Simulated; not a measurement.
# TiGa3: from the listed structure to its properties, part 2 of 2

This session takes TiGa3 and sets out to find the equilibrium cell, compute bands, density of states and charges and compare with the cell as listed.

DFT PBE, scalar-relativistic, plane waves, PAW. Earlier steps stand in the parts before.

### 5 Electronic structure at the relaxed geometry

input.yaml

```yaml
crystal:
  lattice:
    - [-1.900681665, 1.900681665, 4.4111421601]
    - [1.900681665, -1.900681665, 4.4111421601]
    - [1.900681665, 1.900681665, -4.4111421601]
  atoms:
    - { symbol: Ti, position: [0.0, 0.0, 0.0] }
    - { symbol: Ga, position: [0.5, 0.5, 0.0] }
    - { symbol: Ga, position: [0.75, 0.25, 0.5] }
    - { symbol: Ga, position: [0.25, 0.75, 0.5] }
basis:
  ecutwfc: 420
kpoints:
  mp_grid: { grid: [16, 16, 16] }
  band_path:
    path:
      - [[0.0, 0.0, 0.0], [0.0, 0.0, 0.5], [0.25, 0.25, 0.25], [0.0, 0.5, 0.0], [0.0, 0.0, 0.0], [0.5, 0.5, -0.5], [0.29641482, 0.70358518, -0.29641482]]
      - [[-0.29641482, 0.29641482, 0.29641482], [0.0, 0.0, 0.0]]
      - [[0.0, 0.0, 0.5], [-0.09282964, 0.09282964, 0.5]]
      - [[0.5, 0.5, -0.09282964], [0.5, 0.5, -0.5]]
    npoints: 14
hamiltonian:
  xc: pbe
scf:
  occupations: { method: gaussian, width: 0.1 }
  n_extra_bands: 10
output:
  forces: true
  stress: true
  eigenvalues: true
  populations: true
  dos: { projected: true, de: 0.02, nscf_kmesh: { grid: [24, 24, 24] } }
  bader: true
  write_density: true
  write_potential: true
  elf: true
  volumetric_format: npy
```

Launch:

```console
> dft run input.yaml --threads 1 --pin off --max-ram 2560MiB --backend cpu --events-out ev --progress --plain --runs-dir out
```

Standard output:

```text
Warning: RAYON_NUM_THREADS=1 ignored (pool sized by the plan → 1); use --threads N
scf.n_extra_bands = 10 over 26 filled bands (N_el = 51.0): the run solves 36 bands
Engine: dft, aarch64-unknown-linux-gnu
Pseudopotentials: kind: paw
Pseudopotential: Ti, paw, valence charge 12, recommended cutoff 420 eV (normal), Ti.paw
Pseudopotential: Ga, paw, valence charge 13, recommended cutoff 420 eV (normal), Ga.paw
Functional definition: PBE
  parameter kappa = 0.804
  parameter beta = 0.06672455060314922
  exchange = pbe_x(kappa = kappa, mu = beta*pi^2/3)
  correlation = pbe_c(beta = beta)
Crystal: 4 atoms, lattice volume = 63.743 Å³
Basis set: ecut = 420 eV, 1251 PW (Γ), exchange–correlation on 72×72×72 points (8 copies of the dense FFT grid, shifted against one another)
Bands: 36, of which v1, the nominal top of the filled ones, is band 26 counted from 1 (25 counted from 0)
Symmetry: 16 space group operations
Space group: I4/mmm (ITA 139), of the structure as read, at distance tolerance 4.0e-5 Å
k-points: 349 of 4096
Non-local potential: Ti, projectors of the file, l = 0: 3, l = 1: 2, l = 2: 3, l = 3: 1
Non-local potential: Ga, projectors of the file, l = 0: 2, l = 1: 2, l = 2: 3, l = 3: 1
PAW form: soft (Blöchl's): semilocal exchange-correlation on the pseudo side does not see the compensation charge
PAW one-centre angular grid: Ti, 590 points (default); XC on 64 Gauss nodes
PAW one-centre angular grid: Ga, 590 points (default); XC on 64 Gauss nodes
Initial density: superposition of atomic densities (neutral atoms: chi_scale 0, normalization atom), corrected by the library's trained network
Initial wavefunctions: pseudopotential atomic-orbital guess
Functional: x = pbe(κ = 0.804, μ = 0.2195149727645171), c = pbe(β = 0.06672455060314922)
SCF iter   1: F=—  HF=-13850.214747 eV  |F-HF|=—  |Δ(HF+E_count)|=         —  Δρ=2.66e-3  dr2=4.61e-3  ethr=1.77e-3  ⟨swp⟩=5.7  Hψ=55358  notcnv=0  defer=134
preconditioner: auto → Kerker (q_TF=auto, 2.629 Å⁻¹)  [metal: Δε(μ)=0.002 eV  Ē_g=15.899 eV  σ=0.100 eV  W_gap=0.01  n_scr=14 (ndim 8)  ℏωp=30.5 eV  f_vac=0.000  D(μ)=1.49/eV (n_scr^D=10)]
SCF iter   2: F=—  HF=-13850.214503 eV  |F-HF|=—  |Δ(HF+E_count)|=   2.44e-4  Δρ=1.58e-3  dr2=1.74e-3  ethr=9.04e-6  ⟨swp⟩=1.0  Hψ=15374  notcnv=0  defer=144
SCF iter   3: F=—  HF=-13850.214418 eV  |F-HF|=—  |Δ(HF+E_count)|=   8.48e-5  Δρ=2.49e-4  dr2=4.50e-5  ethr=3.41e-6  ⟨swp⟩=1.9  Hψ=12102  notcnv=0  defer=144
SCF iter   4: F=—  HF=-13850.214414 eV  |F-HF|=—  |Δ(HF+E_count)|=   4.32e-6  Δρ=1.18e-4  dr2=7.01e-6  ethr=8.83e-8  ⟨swp⟩=2.0  Hψ=18815  notcnv=0  defer=144
SCF iter   5: F=—  HF=-13850.214407 eV  |F-HF|=—  |Δ(HF+E_count)|=   6.49e-6  Δρ=3.90e-5  dr2=1.47e-6  ethr=1.37e-8  ⟨swp⟩=2.0  Hψ=18521  notcnv=0  defer=144
SCF iter   6: F=-13850.214407 eV  HF=-13850.214407 eV  |F-HF|=4.90e-8  |Δ(HF+E_count)|=   1.87e-7  Δρ=7.42e-6  dr2=7.50e-8  ethr=1.96e-10  ⟨swp⟩=9.8  Hψ=83884  notcnv=0
SCF 1 converged in 6 iterations: F = -13850.214407 eV  dr2 = 7.50e-8
NSCF: frozen V_eff on 130 k-points
NSCF: frozen V_eff on 1063 k-points
SCF converged after 6 iterations
Free energy (F): -13850.214407 eV
Harris-Foulkes:  -13850.214407 eV  (|F-HF|=4.90e-8)
Internal energy: -13850.206929 eV  (E = F + TS)
E sigma→0 (E₀):  -13850.210668 eV
Entropy (-TS):   -0.007478 eV (-1.870 meV/atom)
Fermi energy:    12.580676 eV
--- Per-component energies (eV) ---
  E_band       = -160.495478
  E_kinetic    = 621.535337
  E_local      = -5756.838650  (includes V_loc(G=0)·N_el)
  E_nonlocal   = 1278.541404
  E_hartree    = 2696.054258
  E_xc         = -307.442482
  E_vxc        = -299.450233  (∫ρ·V_xc dr)
  E_paw        = -7009.388843  (= ΣΔE_a)
  E_vpaw       = -1396.391104  (= ΣTr[D̂ρ^β])
  E_aug_tail   = -0.000212  (compensation charges beyond the density's cutoff)
  E_ewald      = -5372.667742
  E_smearing   = -0.007478  (= −TS)
  E_closure    = -0.000000  (closes the sum)
  Σ components = -13850.214407   (vs F -13850.214407, Δ=0.00e0)
--- Forces (eV/Å), atoms counted from 1 ---
  atom   1  Ti     0.00000000    -0.00000000    -0.00000000
  atom   2  Ga     0.00000000    -0.00000000     0.00000000
  atom   3  Ga     0.00000000     0.00000000     0.00000000
  atom   4  Ga    -0.00000000    -0.00000000    -0.00000000
  max |Σ_I F_I| component: 1.39e-17 eV/Å
--- Stress (GPa, compression-positive) ---
        0.015436       0.000000       0.000000
        0.000000       0.015436      -0.000000
        0.000000      -0.000000      -0.037689
  P = ⅓ Tr σ = -0.0023 GPa (-0.023 kbar)
--- Band table (eV; the first three rows and the last of 349) ---
  k-point 0: bands = ["-44.2165", "-20.5250", "-20.5250", "-20.4541", "-2.4402", "-2.3162", "-2.2739", "-2.1497", "-2.1497", "-2.1022", "-2.1022", "-2.0394", "-2.0361", "-2.0334", "-1.9220", "-1.8945", "-1.8945", "-1.8807", "-1.7302", "1.3876", "8.5901", "9.4439", "11.3575", "11.3575", "11.4470", "12.9805", "13.6542", "14.6786", "14.6786", "15.5474", "15.9680", "15.9680", "16.4259", "18.8491", "19.2623", "21.8547"]
  k-point 1: bands = ["-44.2164", "-20.5263", "-20.5260", "-20.4540", "-2.4292", "-2.3068", "-2.2661", "-2.1552", "-2.1431", "-2.1032", "-2.1028", "-2.0359", "-2.0317", "-2.0308", "-1.9286", "-1.9030", "-1.8929", "-1.8866", "-1.7446", "1.4715", "8.6487", "9.4433", "10.8011", "11.3273", "11.3283", "13.1928", "13.5718", "14.7346", "14.7629", "15.3480", "15.6151", "16.1047", "17.2988", "19.2829", "19.3308", "20.8927"]
  k-point 2: bands = ["-44.2161", "-20.5298", "-20.5286", "-20.4535", "-2.4014", "-2.2800", "-2.2421", "-2.1683", "-2.1248", "-2.1064", "-2.1051", "-2.0276", "-2.0244", "-2.0187", "-1.9443", "-1.9261", "-1.9032", "-1.8972", "-1.7791", "1.7231", "8.8069", "9.4261", "9.9323", "11.0345", "11.2483", "12.3282", "14.3835", "14.8225", "14.8363", "14.8630", "15.6582", "16.6731", "18.5690", "18.9752", "19.5970", "20.6010"]
  k-point 348: bands = ["-44.2165", "-20.5251", "-20.5251", "-20.4566", "-2.4291", "-2.3759", "-2.2886", "-2.2886", "-2.2152", "-2.1393", "-2.0439", "-2.0272", "-1.9568", "-1.9568", "-1.8926", "-1.8926", "-1.8842", "-1.8290", "-1.7302", "2.8721", "4.0661", "10.5407", "11.4572", "11.4572", "12.4538", "13.4691", "13.4691", "13.6719", "15.5417", "16.7858", "18.1301", "18.1762", "18.1762", "18.2535", "19.9452", "22.2310"]
--- Löwdin populations: 4 sites ---
  site symbol       q [e]
     0     Ti     11.3187
     1     Ga     13.2237
     2     Ga     13.1823
     3     Ga     13.1823
  spilling = 0.001821 (of n_electrons = 51.000000)
--- Bader charges: 4 sites ---
  site symbol  charge [e]  shift [e]
     0     Ti      1.0851     0.0024
     1     Ga     -0.4350     0.0020
     2     Ga     -0.3251     0.0002
     3     Ga     -0.3251     0.0002
  estimated error of the sums over rays = 6.3e-4 e
```

Wall time 2.8 min (1 thread of Arm Neoverse V1, shared host); peak memory 1.4 GiB.

Per atom:

```tsv
atom	Löwdin electrons	Bader charge (e)	Bader volume (Å³)
Ti1	11.32	+1.09	11.8
Ga2	13.22	-0.43	17.6
Ga3	13.18	-0.33	17.2
Ga4	13.18	-0.33	17.2
```

From bands.tsv, the levels nearest the Fermi level at the path's corners, in eV from the Fermi level:

```tsv
point	band 22	band 23	band 24	band 25	band 26	band 27	band 28	band 29
Γ	-3.14	-1.22	-1.22	-1.13	0.40	1.07	2.10	2.10
X	-5.23	-4.02	-2.94	-2.50	-1.03	1.74	1.90	2.38
P	-5.63	-4.45	-2.01	-2.01	-1.69	1.33	1.74	2.30
N	-4.04	-3.78	-1.13	-0.32	0.53	1.60	2.57	2.81
Γ	-3.14	-1.22	-1.22	-1.13	0.40	1.07	2.10	2.10
M	-2.04	-1.12	-1.12	-0.13	0.89	0.89	1.09	2.96
S	-6.15	-1.15	-0.86	-0.68	0.64	1.34	1.50	2.34
S0	-6.15	-1.15	-0.86	-0.68	0.64	1.34	1.50	2.34
Γ	-3.14	-1.22	-1.22	-1.13	0.40	1.07	2.10	2.10
X	-5.23	-4.02	-2.94	-2.50	-1.03	1.74	1.90	2.38
R	-5.77	-3.72	-2.52	-1.74	-0.91	1.44	1.89	2.16
G	-5.77	-3.72	-2.52	-1.74	-0.91	1.44	1.89	2.16
M	-2.04	-1.12	-1.12	-0.13	0.89	0.89	1.09	2.96
```

States per cell in windows of 1 eV, from dos.tsv and pdos.tsv (zero at the Fermi level):

```csv
from,to,total,Ti 3d,Ga 4s,Ga 4p
-8,-7,0.89,0.05,0.39,0.39
-7,-6,0.78,0.06,0.34,0.34
-6,-5,1.11,0.10,0.49,0.45
-5,-4,1.06,0.13,0.49,0.39
-4,-3,1.08,0.15,0.24,0.63
-3,-2,1.59,0.32,0.23,0.97
-2,-1,2.59,0.93,0.19,1.39
-1,0,2.24,1.32,0.10,0.77
0,1,1.16,0.89,0.03,0.21
1,2,3.59,2.46,0.35,0.65
2,3,3.52,1.79,0.68,0.83
3,4,2.07,0.65,0.36,0.82
4,5,1.91,0.39,0.29,0.94
5,6,1.96,0.23,0.21,1.17
```

Below -8 eV lie 40 or so more states.

Axes a, b and c in the maps are those of this run's conventional cell (a, b, c = 3.801, 3.801, 8.822 Å).

Density in a lattice plane of the grid's cell (edges 3.80 and 8.82 Å, at 0.000 of the third edge), which holds Ti and Ga.

Values in e/Å³, 12 rows by 6 columns:
```
 1.91  0.45  0.17  0.18  0.17  0.45
 0.15  0.19  0.41  1.06  0.41  0.19
 0.12  0.20  1.93 50.79  1.93  0.20
 0.12  0.16  0.40  1.06  0.40  0.16
 1.09  0.39  0.20  0.18  0.20  0.39
52.12  1.93  0.23  0.14  0.23  1.93
 1.09  0.39  0.20  0.18  0.20  0.39
 0.12  0.16  0.40  1.06  0.40  0.16
 0.12  0.20  1.93 50.79  1.93  0.20
 0.15  0.19  0.41  1.06  0.41  0.19
 1.91  0.45  0.17  0.18  0.17  0.45
10.21  3.11  0.16  0.14  0.16  3.11
```
Columns run along the first of these edges and rows up along the second, over one cell in 6 and 12 even steps from the bottom left corner. Atoms in the plane (fractional): Ti at (0.00, 0.00), Ga at (0.00, 0.50), Ga at (0.50, 0.75), Ga at (0.50, 0.25).

ELF in the same plane.

Values, 12 rows by 6 columns:
```
0.52 0.19 0.27 0.43 0.27 0.19
0.25 0.39 0.31 0.23 0.31 0.39
0.21 0.31 0.17 0.38 0.17 0.31
0.13 0.24 0.28 0.23 0.28 0.24
0.21 0.27 0.44 0.43 0.44 0.27
0.54 0.19 0.45 0.33 0.45 0.19
0.21 0.27 0.44 0.43 0.44 0.27
0.13 0.24 0.28 0.23 0.28 0.24
0.21 0.31 0.17 0.38 0.17 0.31
0.25 0.39 0.31 0.23 0.31 0.39
0.52 0.19 0.27 0.43 0.27 0.19
0.00 0.57 0.10 0.33 0.10 0.57
```
Columns run along the first of these edges and rows up along the second, over one cell in 6 and 12 even steps from the bottom left corner. Atoms in the plane (fractional): Ti at (0.00, 0.00), Ga at (0.00, 0.50), Ga at (0.50, 0.75), Ga at (0.50, 0.25).

Both are smooth fields of the valence electrons: close to the nuclei they are not physical.

Maxima of ELF outside the ion cores: 0.48 between the atoms, 1.5 Å from Ga; 0.47 beside Ga, off the lines to its neighbours, 1.3 Å from Ga.

### 6 Variant: dr2_threshold 1.0e-08

input.yaml

```yaml
crystal:
  lattice:
    - [-1.900681665, 1.900681665, 4.4111421601]
    - [1.900681665, -1.900681665, 4.4111421601]
    - [1.900681665, 1.900681665, -4.4111421601]
  atoms:
    - { symbol: Ti, position: [0.0, 0.0, 0.0] }
    - { symbol: Ga, position: [0.5, 0.5, 0.0] }
    - { symbol: Ga, position: [0.75, 0.25, 0.5] }
    - { symbol: Ga, position: [0.25, 0.75, 0.5] }
basis:
  ecutwfc: 420
kpoints:
  mp_grid: { grid: [16, 16, 16] }
hamiltonian:
  xc: pbe
scf:
  occupations: { method: gaussian, width: 0.1 }
  convergence: { dr2_threshold: 1.0e-08 }
output:
  forces: true
  eigenvalues: true
  stress: true
```

Launch:

```console
> dft run input.yaml --threads 1 --pin off --max-ram 2560MiB --backend cpu --events-out ev --progress --plain --runs-dir out
```

Standard output, shortened:

```text
Warning: output.stress: scf.convergence.dr2_threshold = 1e-8 eV is looser than the 4e-10 eV advised for a printed stress (1e-10 eV for each atom of the cell: 4). What an SCF threshold leaves in a stress goes as its square root, and in the free energy as the threshold itself, and one [...]
Warning: RAYON_NUM_THREADS=1 ignored (pool sized by the plan → 1); use --threads N
[...]
[... 4 set-up lines as earlier in the session ...]
[...]
Crystal: 4 atoms, lattice volume = 63.743 Å³
Basis set: ecut = 420 eV, 1251 PW (Γ), exchange–correlation on 72×72×72 points (8 copies of the dense FFT grid, shifted against one another)
Bands: 31, of which v1, the nominal top of the filled ones, is band 26 counted from 1 (25 counted from 0)
[... 2 set-up lines as earlier in the session ...]
k-points: 349 of 4096
[...]
SCF iter   1: F=—  HF=-13850.214617 eV  |F-HF|=—  |Δ(HF+E_count)|=         —  Δρ=2.66e-3  dr2=4.62e-3  ethr=1.77e-3  ⟨swp⟩=5.6  Hψ=44336  notcnv=0
[...]
SCF iter   7: F=-13850.214407 eV  HF=-13850.214407 eV  |F-HF|=4.95e-9  |Δ(HF+E_count)|=   6.55e-9  Δρ=3.11e-6  dr2=4.60e-9  ethr=1.96e-11  ⟨swp⟩=7.3  Hψ=45782  notcnv=0
[...]
SCF converged after 7 iterations
Free energy (F): -13850.214407 eV
[...]
E sigma→0 (E₀):  -13850.210668 eV
Entropy (-TS):   -0.007478 eV (-1.870 meV/atom)
Fermi energy:    12.580683 eV
[...]
--- Forces (eV/Å), atoms counted from 1 ---
  atom   1  Ti     0.00000000    -0.00000000    -0.00000000
  atom   2  Ga     0.00000000    -0.00000000    -0.00000000
  atom   3  Ga     0.00000000    -0.00000000     0.00000000
  atom   4  Ga    -0.00000000     0.00000000    -0.00000000
[...]
--- Stress (GPa, compression-positive) ---
        0.016028       0.000000       0.000000
        0.000000       0.016028       0.000000
        0.000000       0.000000      -0.038003
  P = ⅓ Tr σ = -0.0020 GPa (-0.020 kbar)
--- Band table (eV; the first three rows and the last of 349) ---
[...]
```

Run time: 40 s. Hardware: 1 thread of Arm Neoverse V1, shared host; peak memory 0.73 GiB.

```tsv
run	ending	energy change	pressure (GPa)	gap (eV)	force (eV/Å)	cycles	time
step 5	converged	0	0.0	0.00	0.00	6	2.8 min
variant	converged	0.0 meV/atom	0.0	0.00	0.00	7	40 s
```

Same state: the changed convergence setting leaves the energy within 0.5 meV/atom.

### 7 The cell as listed, for comparison

input.yaml

```yaml
crystal:
  lattice:
    - [-1.8975, 1.8975, 4.374]
    - [1.8975, -1.8975, 4.374]
    - [1.8975, 1.8975, -4.374]
  atoms:
    - { symbol: Ti, position: [0.0, 0.0, 0.0] }
    - { symbol: Ga, position: [0.5, 0.5, 0.0] }
    - { symbol: Ga, position: [0.75, 0.25, 0.5] }
    - { symbol: Ga, position: [0.25, 0.75, 0.5] }
basis:
  ecutwfc: 420
kpoints:
  mp_grid: { grid: [16, 16, 16] }
hamiltonian:
  xc: pbe
scf:
  occupations: { method: gaussian, width: 0.1 }
output:
  forces: true
  stress: true
  eigenvalues: true
  populations: true
```

Launch:

```console
> dft run input.yaml --threads 1 --pin off --max-ram 2560MiB --backend cpu --events-out ev --progress --plain --runs-dir out
```

Standard output, shortened:

```text
[...]
SCF converged after 6 iterations
Free energy (F): -13850.211009 eV
[...]
E sigma→0 (E₀):  -13850.207266 eV
Entropy (-TS):   -0.007487 eV (-1.872 meV/atom)
Fermi energy:    12.765854 eV
[...]
--- Forces (eV/Å), atoms counted from 1 ---
  atom   1  Ti    -0.00000000     0.00000000     0.00000000
  atom   2  Ga     0.00000000     0.00000000     0.00000000
  atom   3  Ga    -0.00000000     0.00000000     0.00000000
  atom   4  Ga     0.00000000    -0.00000000     0.00000000
[...]
--- Stress (GPa, compression-positive) ---
        0.862388       0.000000      -0.000000
        0.000000       0.862388       0.000000
        0.000000      -0.000000       1.748576
  P = ⅓ Tr σ = 1.1578 GPa (11.578 kbar)
--- Band table (eV; the first three rows and the last of 349) ---
[...]
--- Löwdin populations: 4 sites ---
  site symbol       q [e]
     0     Ti     11.3269
     1     Ga     13.2158
     2     Ga     13.1820
     3     Ga     13.1820
  spilling = 0.001829 (of n_electrons = 51.000000)
```

Wall time 48 s (1 thread of Arm Neoverse V1, shared host); peak memory 0.71 GiB.

Per atom:

```tsv
atom	Löwdin electrons
Ti1	11.33
Ga2	13.22
Ga3	13.18
Ga4	13.18
```

### 8 Outcome

This closing draws on all 2 parts. Changes of volume or cell count from the first structure of part 1.

| quantity | value |
| --- | --- |
| relaxed cell (conventional) | a = 3.801 Å, b = 3.801 Å, c = 8.822 Å, α = 90.00°, β = 90.00°, γ = 90.00° |
| space group (0.01 Å) | I4/mmm (No. 139) |
| volume | 15.94 Å³/atom |
| formation energy (elements from runs with the same settings, not shown) | -0.37 eV/atom |
| gap | none (metal) |
| states at the Fermi level | 1.45 per eV per cell |
| Bader charges | Ti +1.09, Ga -0.43 to -0.33 e |
| listed cell | 0.9 meV/atom above the relaxed cell, 1.2 GPa, gap none (metal) |
| step 4, run with dispersion d3bjatm (against step 3) | -393.5 meV/atom; the pressure goes from 0.0 to -3.8 GPa |
| step 6, run with dr2_threshold 1.0e-08 (against step 5) | 0.0 meV/atom |

**Reading.** The relaxed volume is 1.2 % larger than at the start. PBE usually gives cells somewhat too large. It comes out metallic. Of the projected weight within 0.25 eV of the Fermi level, the largest part is Ti 3d (69 %) and Ga 4p (26 %). Charge transfer between the atoms is strong (Bader charges up to 1.1 e). The listed cell costs 0.9 meV/atom and carries a pressure of 1.2 GPa at this level.
